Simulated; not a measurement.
# WN2 (singlet): density functionals in def2-TZVPP

Aim: run WN2 (singlet) with a set of functionals in one basis and compare levels, spin and time.

The runs use an electronic-structure code, Gaussian basis; def2-TZVPP, all electrons in the functionals, frozen cores in the correlation of double hybrids and RPA.

The runs, in order: SPW92, PBE, r2SCAN, PBE0, B3LYP, wB97M-V, B2PLYP, RKS PBE0, RPA-PBE.

1 further run of the same task is left out (for a known fault of the program).

## 1. The geometry

The geometry is a PBE0/def2-TZVP stationary point (not a proven minimum). No spin-orbit coupling is included. Elements past krypton take def2 core potentials.

3 atoms, charge 0, spin multiplicity 1.

Atoms are counted from 1 here; the program's logs count them from 0.

Bond lengths: W1–N2 1.881 Å, N2–N3 1.124 Å. Angles: W1–N2–N3 180.0°.

No dispersion term is added; wB97M-V holds VV10 nonlocal correlation. B3LYP takes the VWN-RPA correlation.

## 2. SPW92 (unrestricted)

in.yaml

```yaml
crystal:
  periodic: [false, false, false]
  atoms:
    - {symbol: W, position_ang: [0.000000, 0.000000, 1.628917]}
    - {symbol: N, position_ang: [0.000000, 0.000000, -0.252263]}
    - {symbol: N, position_ang: [0.000000, 0.000000, -1.376654]}
basis:
  gaussian: {orbitals: def2-TZVPP}
magnetization: {spin_polarized: true, initial_magnetization: 0}
hamiltonian: {xc: {name: SPW92}}
```

Command:

```bash
$ dft run in.yaml --threads 2 --pin off --events-out ev --progress --plain --max-ram 24576MiB --backend cuda --devices 0, --max-vram 18GiB
```

Log:

```text
Functional definition: SPW92
  name "SPW92"
  cite "Dirac, Proc. Camb. Phil. Soc. 26, 376 (1930) doi:10.1017/S0305004100016108"
  cite "Slater, Phys. Rev. 81, 385 (1951) doi:10.1103/PhysRev.81.385"
  cite "Perdew & Wang, Phys. Rev. B 45, 13244 (1992) doi:10.1103/PhysRevB.45.13244"
  exchange = slater_x
  correlation = pw_c
645 factors; their error is unknown
mean field evaluation 1: about -4740.8522 eV, gradient 8.9e1 eV
mean field evaluation 2: about -4059.8192 eV, gradient 2.8e2 eV
mean field evaluation 4: about -4751.2124 eV, gradient 7.0e1 eV
mean field evaluation 8: about -4771.7867 eV, gradient 2.5e1 eV
mean field evaluation 16: about -4774.9426 eV, gradient 7.0e-6 eV
mean field evaluation 32: about -4775.4555 eV, gradient 4.0e-3 eV
mean field evaluation 64: about -4775.4621 eV, gradient 1.3e-1 eV
mean field evaluation 96: about -4772.7844 eV, gradient 6.3e-2 eV
mean field evaluation 128: about -4775.3864 eV, gradient 7.2e-1 eV
mean field evaluation 160: about -4775.4637 eV, gradient 8.3e-3 eV
mean field evaluation 192: about -4775.2498 eV, gradient 2.8e0 eV
mean field evaluation 224: about -4775.0656 eV, gradient 2.2e0 eV
mean field evaluation 256: about -4775.4630 eV, gradient 8.2e-2 eV
mean field -4775.46400327 eV, -175.4950651944 hartree, gradient 7.3e-6 eV, S^2 1.463504; 19 other end points of the search recorded, 0 dependent functions left out
reference -4775.46403335 eV, -175.4950662999 hartree; 14, 14 occupied and 104, 104 virtual orbitals, 645 factors
Total energy: -4775.46403335 eV, -175.4950662999 hartree
```

Wall time 26 s (1 × H100 (card shared with other runs) with 2 threads of AMD EPYC 7R13, shared host); peak host memory 0.78 GiB.

From the report: ⟨S²⟩ of the determinant 1.464 (pure singlet: 0.00). The determinant is far from a pure spin state, so its energy mixes those of several spin states (harmless only where they are near-degenerate, as at dissociation).

## 3. PBE (unrestricted)

in.yaml, as its differences from that of step 2:

```diff
@@ -9,2 +9,3 @@
 magnetization: {spin_polarized: true, initial_magnetization: 0}
-hamiltonian: {xc: {name: SPW92}}
+hamiltonian: {xc: {name: PBE}}
+output: {orbitals: {seedname: orbitals}}
```

Same command.

Log:

```text
Functional definition: PBE
  name "PBE"
  cite "Perdew, Burke & Ernzerhof, Phys. Rev. Lett. 77, 3865 (1996) doi:10.1103/PhysRevLett.77.3865"
  parent pbe
  parameter kappa = 0.804
  parameter beta = 0.06672455060314922
  exchange = pbe_x(kappa = kappa, mu = beta*pi^2/3)
  correlation = pbe_c(beta = beta)
645 factors; their error is unknown
mean field evaluation 1: about -4767.2995 eV, gradient 8.6e1 eV
mean field evaluation 2: about -4107.8511 eV, gradient 2.7e2 eV
mean field evaluation 4: about -4774.8038 eV, gradient 7.1e1 eV
mean field evaluation 8: about -4795.6651 eV, gradient 2.8e1 eV
mean field evaluation 16: about -4799.7375 eV, gradient 3.1e-1 eV
mean field evaluation 32: about -4800.4848 eV, gradient 2.4e-5 eV
mean field evaluation 64: about -4797.8808 eV, gradient 6.5e-4 eV
mean field evaluation 96: about -4799.7347 eV, gradient 1.0e0 eV
mean field evaluation 128: about -4800.4615 eV, gradient 1.5e0 eV
mean field evaluation 160: about -4798.0238 eV, gradient 1.4e0 eV
mean field evaluation 192: about -4794.5576 eV, gradient 2.6e0 eV
mean field evaluation 224: about -4799.2854 eV, gradient 5.9e0 eV
mean field evaluation 256: about -4799.4226 eV, gradient 4.3e0 eV
mean field evaluation 288: about -4800.4046 eV, gradient 1.3e0 eV
mean field -4800.48480149 eV, -176.4145625694 hartree, gradient 1.7e-6 eV, S^2 1.657146; 15 other end points of the search recorded, 0 dependent functions left out
reference -4800.48483375 eV, -176.4145637549 hartree; 14, 14 occupied and 104, 104 virtual orbitals, 645 factors
Total energy: -4800.48483375 eV, -176.4145637549 hartree
```

Wall time 33 s (1 × H100 (card shared with other runs) with 2 threads of AMD EPYC 7R13, shared host); peak host memory 0.79 GiB.

From the report: ⟨S²⟩ of the determinant 1.657 (pure singlet: 0.00). The determinant is far from a pure spin state, so its energy mixes those of several spin states (harmless only where they are near-degenerate, as at dissociation).

## 4. r2SCAN (unrestricted)

in.yaml, as its differences from that of step 3:

```diff
@@ -9,3 +9,2 @@
 magnetization: {spin_polarized: true, initial_magnetization: 0}
-hamiltonian: {xc: {name: PBE}}
-output: {orbitals: {seedname: orbitals}}
+hamiltonian: {xc: {name: r2SCAN}}
```

Launched as before.

Log:

```text
Functional definition: r2SCAN
  name "r2SCAN"
  cite "Furness, Kaplan, Ning, Perdew & Sun, J. Phys. Chem. Lett. 11, 8208 (2020) doi:10.1021/acs.jpclett.0c02405"
  cite "Furness, Kaplan, Ning, Perdew & Sun, J. Phys. Chem. Lett. 11, 9248 (2020) doi:10.1021/acs.jpclett.0c03077"
  parent r2scan
  parameter k0 = 0.174
  parameter k1 = 0.065
  parameter a1 = 4.9479
  exchange = r2scan_x(k0 = k0, k1 = k1, a1 = a1)
  correlation = r2scan_c
645 factors; their error is unknown
mean field evaluation 1: about -4771.9912 eV, gradient 8.0e1 eV
mean field evaluation 2: about -4177.7704 eV, gradient 2.6e2 eV
mean field evaluation 4: about -4777.3099 eV, gradient 6.8e1 eV
mean field evaluation 8: about -4800.4495 eV, gradient 1.6e0 eV
mean field evaluation 16: about -4800.7674 eV, gradient 3.4e-1 eV
mean field evaluation 32: about -4802.0200 eV, gradient 3.1e-2 eV
mean field evaluation 64: about -4801.1900 eV, gradient 1.1e1 eV
mean field evaluation 96: about -4801.2346 eV, gradient 9.3e-1 eV
mean field evaluation 128: about -4802.0166 eV, gradient 3.6e-4 eV
mean field evaluation 160: about -4801.6868 eV, gradient 1.4e-1 eV
mean field evaluation 192: about -4801.6795 eV, gradient 3.9e-1 eV
mean field evaluation 224: about -4801.2889 eV, gradient 8.6e-1 eV
mean field evaluation 256: about -4800.9098 eV, gradient 8.5e0 eV
mean field evaluation 288: about -4801.1186 eV, gradient 2.3e0 eV
mean field -4802.02012181 eV, -176.4709845505 hartree, gradient 2.0e-6 eV, S^2 1.839300; 20 other end points of the search recorded, 0 dependent functions left out
reference -4802.02013829 eV, -176.4709851560 hartree; 14, 14 occupied and 104, 104 virtual orbitals, 645 factors
Total energy: -4802.02013829 eV, -176.4709851560 hartree
```

Wall time 33 s (1 × H100 (card shared with other runs) with 2 threads of AMD EPYC 7R13, shared host); peak host memory 0.83 GiB.

From the report: ⟨S²⟩ of the determinant 1.839 (pure singlet: 0.00). The determinant is far from a pure spin state, so its energy mixes those of several spin states (harmless only where they are near-degenerate, as at dissociation).

## 5. PBE0 (unrestricted)

in.yaml, as its differences from that of step 4:

```diff
@@ -9,2 +9,3 @@
 magnetization: {spin_polarized: true, initial_magnetization: 0}
-hamiltonian: {xc: {name: r2SCAN}}
+hamiltonian: {xc: {name: PBE0}}
+output: {orbitals: {seedname: orbitals}}
```

The command is unchanged.

Log:

```text
Functional definition: PBE0
  name "PBE0"
  cite "Adamo & Barone, J. Chem. Phys. 110, 6158 (1999) doi:10.1063/1.478522"
  cite "Perdew, Burke & Ernzerhof, Phys. Rev. Lett. 77, 3865 (1996) doi:10.1103/PhysRevLett.77.3865"
  parent pbe
  parameter a = 0.25
  parameter kappa = 0.804
  parameter beta = 0.06672455060314922
  exchange = (1 - a)*pbe_x(kappa = kappa, mu = beta*pi^2/3) + a*exact_x
  correlation = pbe_c(beta = beta)
710 factors; their error is unknown
mean field evaluation 1: about -4773.4628 eV, gradient 7.3e1 eV
mean field evaluation 2: about -4324.0041 eV, gradient 2.3e2 eV
mean field evaluation 4: about -4797.4224 eV, gradient 8.1e0 eV
mean field evaluation 8: about -4797.7344 eV, gradient 2.1e-1 eV
mean field evaluation 16: about -4797.7558 eV, gradient 7.2e-5 eV
mean field evaluation 32: about -4798.0862 eV, gradient 5.1e0 eV
mean field evaluation 64: about -4798.7082 eV, gradient 2.7e-6 eV
mean field evaluation 96: about -4798.6495 eV, gradient 5.4e-1 eV
mean field -4798.70816760 eV, -176.3492724782 hartree, gradient 1.5e-6 eV, S^2 1.699932; 11 other end points of the search recorded, 0 dependent functions left out
reference -4798.70819215 eV, -176.3492733804 hartree; 14, 14 occupied and 104, 104 virtual orbitals, 710 factors
Total energy: -4798.70819215 eV, -176.3492733804 hartree
```

Wall time 18 s (1 × H100 (card shared with other runs) with 2 threads of AMD EPYC 7R13, shared host); peak host memory 0.8 GiB.

From the report: ⟨S²⟩ of the determinant 1.700 (pure singlet: 0.00). The determinant is far from a pure spin state, so its energy mixes those of several spin states (harmless only where they are near-degenerate, as at dissociation).

The fields below are evaluated on a grid from the run's orbitals.

Frontier orbitals at PBE0/def2-TZVPP (alpha spin), with the share of their density that lies nearest to each atom:

| orbital | energy (eV) | lies on |
| --- | --- | --- |
| HOMO-1 | -6.12 | W1 96 % |
| HOMO | -5.36 | W1 63 %; N3 24 %; N2 14 % |
| LUMO | -2.49 | W1 97 % |

ELF in a plane through or near 3 of the atoms.

Values, 10 rows by 14 columns:
```
0.00 0.00 0.00 0.00 0.00 0.00 0.00 0.01 0.06 0.13 0.17 0.14 0.03 0.00
0.00 0.00 0.00 0.02 0.05 0.02 0.01 0.05 0.20 0.32 0.43 0.47 0.23 0.03
0.00 0.00 0.03 0.22 0.34 0.16 0.07 0.13 0.27 0.34 0.46 0.55 0.34 0.07
0.00 0.00 0.22 0.69 0.79 0.58 0.50 0.55 0.34 0.42 0.46 0.38 0.17 0.04
0.00 0.01 0.47 0.89 0.88 0.58 0.59 0.81 0.30 0.72 0.84 0.21 0.01 0.00
0.00 0.01 0.53 0.91 0.70 0.27 0.18 0.57 0.27 0.20 0.79 0.18 0.00 0.00
0.00 0.00 0.36 0.83 0.89 0.72 0.70 0.77 0.34 0.71 0.69 0.27 0.06 0.02
0.00 0.00 0.09 0.47 0.60 0.36 0.22 0.29 0.31 0.33 0.42 0.49 0.30 0.07
0.00 0.00 0.01 0.12 0.22 0.09 0.03 0.09 0.25 0.35 0.47 0.54 0.32 0.06
0.00 0.00 0.00 0.00 0.00 0.00 0.00 0.03 0.12 0.24 0.32 0.32 0.10 0.01
```
The map spans 8.5 Å across and 5.2 Å up, centred on the molecule. Atoms in the plane (x, y in Å): W1 (1.6, 0.0), N2 (-0.3, 0.0), N3 (-1.4, 0.0).

log10 of the density (e/Å³) in the same plane.

Ten even steps from '0' (-4.0) to '9' (1.4):
```
0000000000111122233333222110
0000001111122223333333332211
0000112222223333444444433221
0000123333333444455555443321
0001223344444444555555543322
0001234455555555566665544322
0012345566666666667776554322
0012445677777776678877654322
0012456788888887788887654322
0012456789889987787688653322
0012456789989987787688653322
0012456788888887788887654322
0012445677777776778887654322
0012345566666666677776554322
0001234455555555566665544322
0001223344444444555555443322
0000123333333444455555443321
0000112222223333444444433221
0000001111122223333333332211
0000000000011122233333222110
```
The map spans 8.5 Å across and 5.2 Å up, centred on the molecule. Atoms in the plane (x, y in Å): W1 (1.6, 0.0), N2 (-0.3, 0.0), N3 (-1.4, 0.0).

On the surface of density 0.002 e/bohr³ the electrostatic potential runs from -1.11 V near N3 to 3.64 V near W1.

The spin density lies nearest to W1 79 % (both signs); N3 13 %; N2 7 % (both signs).

## 6. B3LYP (unrestricted)

in.yaml, as its differences from that of step 5:

```diff
@@ -9,3 +9,2 @@
 magnetization: {spin_polarized: true, initial_magnetization: 0}
-hamiltonian: {xc: {name: PBE0}}
-output: {orbitals: {seedname: orbitals}}
+hamiltonian: {xc: {name: B3LYP}}
```

Launched as before.

Log:

```text
Functional definition: B3LYP
  name "B3LYP"
  cite "Stephens, Devlin, Chabalowski & Frisch, J. Phys. Chem. 98, 11623 (1994) doi:10.1021/j100096a001"
  cite "Becke, Phys. Rev. A 38, 3098 (1988) doi:10.1103/PhysRevA.38.3098"
  cite "Lee, Yang & Parr, Phys. Rev. B 37, 785 (1988) doi:10.1103/PhysRevB.37.785"
  cite "Vosko, Wilk & Nusair, Can. J. Phys. 58, 1200 (1980) doi:10.1139/p80-159"
  parameter a0 = 0.2
  parameter ax = 0.72
  parameter ac = 0.81
  exchange = (1 - a0 - ax)*slater_x + ax*b88_x + a0*exact_x
  correlation = (1 - ac)*vwn_rpa_c + ac*lyp_c
690 factors; their error is unknown
mean field evaluation 1: about -4773.3807 eV, gradient 8.0e1 eV
mean field evaluation 2: about -4190.5396 eV, gradient 2.6e2 eV
mean field evaluation 4: about -4801.2471 eV, gradient 1.8e1 eV
mean field evaluation 8: about -4802.3772 eV, gradient 2.1e-1 eV
mean field evaluation 16: about -4802.3932 eV, gradient 5.6e-5 eV
mean field evaluation 32: about -4803.1644 eV, gradient 6.7e-1 eV
mean field evaluation 64: about -4802.6246 eV, gradient 1.6e0 eV
mean field evaluation 96: about -4802.4843 eV, gradient 9.0e0 eV
mean field evaluation 128: about -4803.1430 eV, gradient 7.3e-2 eV
mean field evaluation 160: about -4803.0990 eV, gradient 6.1e-1 eV
mean field evaluation 192: about -4803.1230 eV, gradient 4.9e-1 eV
mean field -4803.17105117 eV, -176.5132804243 hartree, gradient 3.0e-6 eV, S^2 1.573859; 16 other end points of the search recorded, 0 dependent functions left out
reference -4803.17123687 eV, -176.5132872487 hartree; 14, 14 occupied and 104, 104 virtual orbitals, 690 factors
Total energy: -4803.17123687 eV, -176.5132872487 hartree
```

Run time: 23 s. Hardware: 1 × H100 (card shared with other runs) with 2 threads of AMD EPYC 7R13, shared host; peak host memory 0.81 GiB.

From the report: ⟨S²⟩ of the determinant 1.574 (pure singlet: 0.00). The determinant is far from a pure spin state, so its energy mixes those of several spin states (harmless only where they are near-degenerate, as at dissociation).

[end of part 1 of 2]
